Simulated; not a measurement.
SrMg:

```
CELL_PARAMETERS angstrom
4.14889 0.00000 0.00000
0.00000 6.09171 0.00000
0.00000 0.00000 6.06517
ATOMIC_POSITIONS crystal
Sr 0.50000 0.50000 0.09577
Sr 0.00000 0.00000 0.90423
Mg 0.00000 0.50000 0.58569
Mg 0.50000 0.00000 0.41431
```

The cell comes from a database or a generator and needn't be the stable form of this composition.

```yaml
Program: an electronic-structure code
Task: single point
Functional: PBE
Potentials_or_basis: built-in PAW
Cutoff: "420 eV (not typed: the program's choice for these potentials)"
k_mesh: 7 × 5 × 5
Occupations: fermi-dirac, width 0.05 eV
Spin: no spin polarisation
```

On this cell: pressure 0.0 GPa; largest force 0.049 eV/Å; band gap on the k mesh none (metal or under the smearing width).

The same run follows on a disturbed copy (atoms moved at random, drawn with an rms of 0.05 Å):

```
Sr Mg
1.0
     4.14889    0.00000    0.00000
     0.00000    6.09171    0.00000
     0.00000    0.00000    6.06517
Sr Mg
2 2
Direct
  0.50915 0.49378 0.09373
  0.00880 0.00053 0.90442
  0.99649 0.49583 0.58101
  0.50267 0.99972 0.41930
```

Problem. What does the disturbed cell give?

Solution. The energy (extrapolated to zero smearing) moves by +1.0 meV/atom; pressure -0.1 GPa; largest force 0.135 eV/Å; band gap on the k mesh none (metal or under the smearing width).

Forces in eV/Å, atoms in the order of the input:
```
Sr  -0.048  0.119  0.042
Sr  -0.019 -0.112 -0.022
Mg   0.042  0.018  0.003
Mg   0.024 -0.024 -0.023
```

Stress tensor (GPa, compression positive):
```
 0.21  0.00  0.02
 0.00 -0.07  0.00
 0.02  0.00 -0.36
```

Run times: of two timed runs behind this (PBE single point; inputs of 4 atoms), the shorter took 8.9 s of wall time and the longer 26 s, on 2 threads of Intel Xeon at 2.5 GHz (Skylake/Cascade Lake). Launch command: `dft run input.yaml --threads 2 --pin off --max-ram 5120MiB --backend cpu --events-out ev --progress --plain --runs-dir out`. The hosts were shared, so the times are rough. The program was a development build.
